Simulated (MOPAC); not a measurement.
**AM1 run of CHBrClF (bromochlorofluoromethane)**

Aim: the adiabatic ionisation energy of CHBrClF (bromochlorofluoromethane) at AM1, from 2 runs. 

The calculation is run with MOPAC 23.2.5.

6 further runs of the same task are left out: 6 set aside as unsound or not needed.

**Measured values to compare with.**

From Active Thermochemical Tables, for the gas at 298.15 K: heat of formation -55.4 kcal/mol.

The runs below are set against these values where they give the same quantity.

## Step 1: The structure to begin with

The species is CHBrClF (5 atoms), meant as a singlet with charge 0. SMILES: `FC(Cl)Br`. All atoms were displaced at random from a relaxed shape. The run starts from this shape.

Bond lengths: F1–C2 1.362 Å, C2–Cl3 1.757 Å, C2–Br4 1.920 Å, C2–H5 1.095 Å. Angles: F1–C2–Cl3 109.1°, F1–C2–Br4 109.9°, Cl3–C2–Br4 112.0°, F1–C2–H5 109.0°, Cl3–C2–H5 109.4°, Br4–C2–H5 107.3°.

## Step 2: A structure relaxation at AM1

Input file job.mop:

```
AM1 DISP BONDS CYCLES=300 GNORM=0.05 PRECISE AUX(PRECISION=6) THREADS=1
CHBrClF, AM1

F     -0.474389     0.177229     1.302932
C      0.046534     0.102966     0.046309
Cl     1.384465    -1.035314     0.043570
Br    -1.325269    -0.396573    -1.200842
H      0.410231     1.092308    -0.248618
```

Started as:

```
$ mopac job.mop
```

job.out:

```text
MOPAC v23.2.5
AM1 CALCULATION RESULTS

 *  AM1        - The AM1 Hamiltonian to be used
 *  PRECISE    - TIGHTER CRITERIA TO BE USED
 *  THREADS=1  - MULTI-THREADING NOT USED
 *  CYCLES=    - DO A MAXIMUM OF 300 STEPS
 *  GNORM      - EXIT WHEN GRADIENT NORM DROPS BELOW 0.050
 *  AUX        - OUTPUT AUXILIARY INFORMATION
 *  DISP       - PRINT DISPERSION AND HYDROGEN BOND ENERGIES
 *  BONDS      - FINAL BOND-ORDER MATRIX TO BE PRINTED
AM1 DISP BONDS CYCLES=300 GNORM=0.05 PRECISE AUX(PRECISION=6) THREADS=1
 CHBrClF, AM1

   ATOM   CHEMICAL          X               Y               Z
  NUMBER   SYMBOL      (ANGSTROMS)     (ANGSTROMS)     (ANGSTROMS)

     1       F         -0.47438900  *   0.17722900  *   1.30293200  *
     2       C          0.04653400  *   0.10296600  *   0.04630900  *
     3      Cl          1.38446500  *  -1.03531400  *   0.04357000  *
     4      Br         -1.32526900  *  -0.39657300  *  -1.20084200  *
     5       H          0.41023100  *   1.09230800  *  -0.24861800  *

          CARTESIAN COORDINATES

    NO.       ATOM           X           Y           Z

     1         F         -0.4744      0.1772      1.3029
     2         C          0.0465      0.1030      0.0463
     3        Cl          1.3845     -1.0353      0.0436
     4        Br         -1.3253     -0.3966     -1.2008
     5         H          0.4102      1.0923     -0.2486

           Empirical Formula: C H F Cl Br  =     5 atoms

      MOLECULAR POINT GROUP   :   C1

      RHF CALCULATION, NO. OF DOUBLY OCCUPIED LEVELS = 13

          Geometry optimization using EF

          DIAGONAL MATRIX USED AS START HESSIAN

 CYCLE:     1 TIME:   0.008 TIME LEFT:  2.00D  GRAD.:    60.201 HEAT: -46.83560
 CYCLE:     2 TIME:   0.008 TIME LEFT:  2.00D  GRAD.:    68.107 HEAT: -48.12957
 CYCLE:     3 TIME:   0.000 TIME LEFT:  2.00D  GRAD.:    46.513 HEAT: -48.78195
 CYCLE:     4 TIME:   0.000 TIME LEFT:  2.00D  GRAD.:    35.492 HEAT: -49.03759
 CYCLE:     5 TIME:   0.008 TIME LEFT:  2.00D  GRAD.:    14.113 HEAT: -49.41466
 CYCLE:     6 TIME:   0.000 TIME LEFT:  2.00D  GRAD.:     4.164 HEAT: -49.48310
 CYCLE:     7 TIME:   0.000 TIME LEFT:  2.00D  GRAD.:     2.523 HEAT: -49.49770
 CYCLE:     8 TIME:   0.000 TIME LEFT:  2.00D  GRAD.:     1.465 HEAT: -49.50452
 CYCLE:     9 TIME:   0.008 TIME LEFT:  2.00D  GRAD.:     0.657 HEAT: -49.50587
 CYCLE:    10 TIME:   0.000 TIME LEFT:  2.00D  GRAD.:     0.519 HEAT: -49.50674
 CYCLE:    11 TIME:   0.000 TIME LEFT:  2.00D  GRAD.:     0.244 HEAT: -49.50703
 CYCLE:    12 TIME:   0.008 TIME LEFT:  2.00D  GRAD.:     0.096 HEAT: -49.50706
 CYCLE:    13 TIME:   0.000 TIME LEFT:  2.00D  GRAD.:     0.085 HEAT: -49.50707
 CYCLE:    14 TIME:   0.000 TIME LEFT:  2.00D  GRAD.:     0.094 HEAT: -49.50708
 CYCLE:    15 TIME:   0.000 TIME LEFT:  2.00D  GRAD.:     0.064 HEAT: -49.50709
 CYCLE:    16 TIME:   0.000 TIME LEFT:  2.00D  GRAD.:     0.025 HEAT: -49.50709

     GRADIENT =  0.02485 IS LESS THAN CUTOFF =  0.05000

 -------------------------------------------------------------------------------
 AM1 DISP BONDS CYCLES=300 GNORM=0.05 PRECISE AUX(PRECISION=6) THREADS=1
 CHBrClF, AM1

     GEOMETRY OPTIMISED USING EIGENVECTOR FOLLOWING (EF).
     SCF FIELD WAS ACHIEVED

                              AM1 CALCULATION

          FINAL HEAT OF FORMATION =        -49.50709 KCAL/MOL =    -207.13768 KJ/MOL

          TOTAL ENERGY            =     -31225.54879 KCAL/MOL = ELECTRONIC ENERGY + CORE-CORE REPULSION
          ENERGY OF ATOMS         =      31176.04169 KCAL/MOL
                              SUM =        -49.50709 KCAL/MOL
          DISPERSION ENERGY       =          0.00000 KCAL/MOL
                              SUM =        -49.50709 KCAL/MOL = FINAL HEAT OF FORMATION

          TOTAL ENERGY            =      -1354.06795 EV
          ELECTRONIC ENERGY       =      -2855.42969 EV
          CORE-CORE REPULSION     =       1501.36174 EV
          COSMO AREA              =        110.94 SQUARE ANGSTROMS
          COSMO VOLUME            =         97.78 CUBIC ANGSTROMS

          GRADIENT NORM           =          0.02485          =       0.01111 PER ATOM
          IONIZATION POTENTIAL    =         11.502193 EV
          HOMO LUMO ENERGIES (EV) =        -11.502 -0.808
          NO. OF FILLED LEVELS    =         13
          MOLECULAR WEIGHT        =        147.3743         POINT GROUP:  C1

          MOLECULAR DIMENSIONS (Angstroms)

            Atom       Atom       Distance
           Br     4   Cl     3     3.05035
            F     1   Cl     3     2.24929
           Cl     3    H     5     1.61311

          SCF CALCULATIONS        =         19

          WALL-CLOCK TIME         =      0.047 SECONDS
          COMPUTATION TIME        =      0.022 SECONDS

   ATOM   CHEMICAL          X               Y               Z
  NUMBER   SYMBOL      (ANGSTROMS)     (ANGSTROMS)     (ANGSTROMS)

     1       F         -0.45893546  *   0.21814289  *   1.37846461  *
     2       C          0.02989891  *   0.10273478  *   0.10193172  *
     3      Cl          1.38144426  *  -1.04164158  *   0.01448897  *
     4      Br         -1.32646753  *  -0.41233069  *  -1.24083712  *
     5       H          0.42915064  *   1.09330583  *  -0.23998022  *

                             CARTESIAN COORDINATES

   1    F       -0.458935462     0.218142888     1.378464611
   2    C        0.029898905     0.102734784     0.101931715
   3   Cl        1.381444260    -1.041641576     0.014488969
   4   Br       -1.326467527    -0.412330695    -1.240837118
   5    H        0.429150642     1.093305835    -0.239980218

           Empirical Formula: C H F Cl Br  =     5 atoms

      MOLECULAR POINT GROUP   :   C1

                  EIGENVALUES
 -50.13736 -37.89899 -32.55996 -27.08310 -18.46198 -18.29155 -17.75506 -14.13360
 -13.72355 -12.72281 -12.05367 -11.60939 -11.50219  -0.80814   0.26734   2.44075
   3.08619

              NET ATOMIC CHARGES AND DIPOLE CONTRIBUTIONS

  ATOM NO.   TYPE          CHARGE      No. of ELECS.   s-Pop       p-Pop
    1          F          -0.108561        7.1086     1.92344     5.18512
    2          C           0.030196        3.9698     1.27015     2.69965
    3         Cl          -0.069732        7.0697     1.98749     5.08224
    4         Br          -0.000300        7.0003     1.97859     5.02171
    5          H           0.148397        0.8516     0.85160
 DIPOLE           X         Y         Z       TOTAL
 POINT-CHG.     0.089     1.030    -0.878     1.356
 HYBRID         0.280     0.111     0.390     0.493
 SUM            0.369     1.141    -0.488     1.295

          ATOMIC ORBITAL ELECTRON POPULATIONS

     Atom    s        px        py        pz
    1  F   1.92344   1.86714   1.95522   1.36276
    2  C   1.27015   0.89275   0.99223   0.81467
    3 Cl   1.98749   1.46057   1.64202   1.97965
    4 Br   1.97859   1.56509   1.93980   1.51682
    5  H   0.85160

          BONDING CONTRIBUTION OF EACH M.O.

  0.5482  0.1579  0.3769  1.0494  1.2088  1.3279  0.9658  0.5090  0.7837  0.1479
  0.4323  0.3752  0.1615 -2.1579 -2.0150 -1.9743 -1.8972

            (VALENCIES)   BOND ORDERS

     1  F     (1.136)     2  C 1.018     3 Cl 0.051     4 Br 0.048     5  H 0.019

     2  C     (3.847)     1  F 1.018     3 Cl 0.953     4 Br 0.942     5  H 0.934

     3 Cl     (1.048)     2  C 0.953     1  F 0.051     4 Br 0.032     5  H 0.012

     4 Br     (1.036)     2  C 0.942     1  F 0.048     3 Cl 0.032     5  H 0.014

     5  H     (0.978)     2  C 0.934     1  F 0.019     4 Br 0.014     3 Cl 0.012

 *                    *
 * JOB ENDED NORMALLY *
 *                    *

 TOTAL JOB TIME:             0.05 SECONDS

 == MOPAC DONE ==
```

It took 0.06 s on 1 thread of Arm Neoverse V2, shared host.

The path in brief:

```
step  energy from the first frame kept (eV)  largest force (eV/Å)
   0                                 0.0000                1.6124
   1                                -0.0561                2.0459
   2                                -0.0844                1.5102
   3                                -0.0955                1.1785
   4                                -0.1118                0.4929
   5                                -0.1148                0.1011
   6                                -0.1154                0.0745
   7                                -0.1157                0.0436
   8                                -0.1158                0.0183
   9                                -0.1158                0.0185
  10                                -0.1158                0.0079
  11                                -0.1158                0.0027
  12                                -0.1158                0.0025
  13                                -0.1158                0.0027
  14                                -0.1158                0.0021
  15                                -0.1158                0.0007
```

After the run. Bond lengths: F1–C2 1.372 Å, C2–Cl3 1.773 Å, C2–Br4 1.977 Å, C2–H5 1.121 Å. Angles: F1–C2–Cl3 111.8°, F1–C2–Br4 114.2°, Cl3–C2–Br4 108.7°, F1–C2–H5 109.7°, Cl3–C2–H5 106.5°, Br4–C2–H5 105.5°.

## Step 3: The doublet cation: a structure relaxation at AM1

Input file mol.mop:

```
AM1 DISP DOUBLET GNORM=0.05 CHARGE=1 CYCLES=300 THREADS=1 AUX(PRECISION=6)
optimise of CHBrClF

F -0.458935 1 0.218143 1 1.378465 1
C 0.029899 1 0.102735 1 0.101932 1
Cl 1.381444 1 -1.041642 1 0.014489 1
Br -1.326468 1 -0.412331 1 -1.240837 1
H 0.429151 1 1.093306 1 -0.239980 1
```

Started as:

```
$ mopac mol.mop
```

mol.out:

```text
MOPAC v23.2.5
AM1 CALCULATION RESULTS
[...]
 *  GNORM      - EXIT WHEN GRADIENT NORM DROPS BELOW 0.050
[...]
           Empirical Formula: C H F Cl Br  =     5 atoms
      MOLECULAR POINT GROUP   :   C1
[...]
 CYCLE:     1 TIME:   0.023 TIME LEFT:  2.00D  GRAD.:    90.963 HEAT:  203.0720
[...]
 CYCLE:   124 TIME:   0.000 TIME LEFT:  2.00D  GRAD.:     0.204 HEAT:  194.0752
[...]
     SCF FIELD WAS ACHIEVED
[...]
                              SUM =        194.07521 KCAL/MOL = FINAL HEAT OF FORMATION
          TOTAL ENERGY            =      -1343.50522 EV
          ELECTRONIC ENERGY       =      -2820.86642 EV
          CORE-CORE REPULSION     =       1477.36119 EV
          COSMO AREA              =        112.45 SQUARE ANGSTROMS
          COSMO VOLUME            =         99.60 CUBIC ANGSTROMS
          GRADIENT NORM           =          0.20357          =       0.09104 PER ATOM
          IONIZATION POTENTIAL    =         17.363091 EV
          ALPHA SOMO LUMO (EV)    =        -18.000 -8.117
          BETA  SOMO LUMO (EV)    =        -17.363 -8.866
          NO. OF ALPHA ELECTRONS  =         13
          NO. OF BETA  ELECTRONS  =         12
          MOLECULAR WEIGHT        =        147.3743         POINT GROUP:  C1
[...]
                             CARTESIAN COORDINATES
   1    F       -0.429086231     0.229612118     1.432253884
   2    C        0.187767353     0.168170565     0.260221172
   3   Cl        1.341847768    -1.045263078     0.000971605
   4   Br       -1.370390262    -0.448706470    -1.320594489
   5    H        0.380500321     1.162978990    -0.229621954
           Empirical Formula: C H F Cl Br  =     5 atoms
      MOLECULAR POINT GROUP   :   C1
[...]
              NET ATOMIC CHARGES AND DIPOLE CONTRIBUTIONS
  ATOM NO.   TYPE          CHARGE      No. of ELECS.   s-Pop       p-Pop
    1          F           0.025792        6.9742     1.91250     5.06171
    2          C           0.197701        3.8023     1.31565     2.48665
    3         Cl           0.182880        6.8171     1.98663     4.83049
    4         Br           0.351746        6.6483     1.99525     4.65300
    5          H           0.241882        0.7581     0.75812
 DIPOLE           X         Y         Z       TOTAL
 POINT-CHG.     1.629     1.993     0.384     2.602
 HYBRID        -0.209    -0.025     0.139     0.252
 SUM            1.420     1.968     0.524     2.483
[...]
                    (S**2)  =    0.779813
[...]
 * JOB ENDED NORMALLY *
[...]
```

Run time: 0.28 s. Hardware: 1 thread of Arm Neoverse V2, shared host.

Step by step:

```
step  energy from the first frame kept (eV)  largest force (eV/Å)
   0                                 0.0000                3.3159
   5                                -0.3797                0.3075
  10                                -0.3851                0.0330
  15                                -0.3876                0.0327
  20                                -0.3883                0.0363
  25                                -0.3890                0.1156
  30                                -0.3891                0.0681
  35                                -0.3900                0.0079
  40                                -0.3900                0.0046
  45                                -0.3901                0.0048
  50                                -0.3901                0.0049
  55                                -0.3901                0.0066
  60                                -0.3901                0.0049
  65                                -0.3901                0.0069
  70                                -0.3901                0.0055
  75                                -0.3901                0.0050
  80                                -0.3901                0.0048
  85                                -0.3901                0.0046
  90                                -0.3901                0.0045
  95                                -0.3901                0.0046
 100                                -0.3901                0.0044
 105                                -0.3901                0.0043
 110                                -0.3901                0.0039
 115                                -0.3901                0.0042
 120                                -0.3901                0.0040
 123                                -0.3901                0.0057
```

After the run. Bond lengths: F1–C2 1.326 Å, C2–Cl3 1.695 Å, C2–Br4 2.304 Å, C2–H5 1.125 Å. Angles: F1–C2–Cl3 119.0°, F1–C2–Br4 107.7°, Cl3–C2–Br4 99.4°, F1–C2–H5 115.1°, Cl3–C2–H5 116.7°, Br4–C2–H5 93.1°.

## Step 4: Results

At AM1:

| quantity | value |
| --- | --- |
| run 1, AM1: total energy at the end | -49.76108 Eh |
| run 1, AM1: dipole moment | 1.29 D |
| run 1, AM1: HOMO energy | -11.50 eV |
| run 1, AM1: LUMO energy | -0.81 eV |
| run 1, AM1: HOMO–LUMO gap | 10.69 eV |
| run 1, AM1: heat of formation | -49.5 kcal/mol |
| doublet cation: total energy at the end | -49.37291 Eh |
| doublet cation: HOMO energy (over α and β) | -17.36 eV |
| doublet cation: LUMO energy (over α and β) | -8.87 eV |
| doublet cation: heat of formation | 194.1 kcal/mol |
| doublet cation: ⟨S²⟩ | 0.780 |
| adiabatic ionisation energy (to the doublet cation, no zero-point term) | 10.563 eV |

**Reading.** The adiabatic ionisation energy (to the doublet cation, no zero-point term) is 10.56 eV (244 kcal/mol). The optimisation (run 1, AM1) took 15 steps and changed the energy by -0.116 eV. The measured heat of formation at 298 K is -55.4 kcal/mol (Active Thermochemical Tables); the method is off by +5.9 kcal/mol. The optimisation (doublet cation) took 123 steps and changed the energy by -0.390 eV.
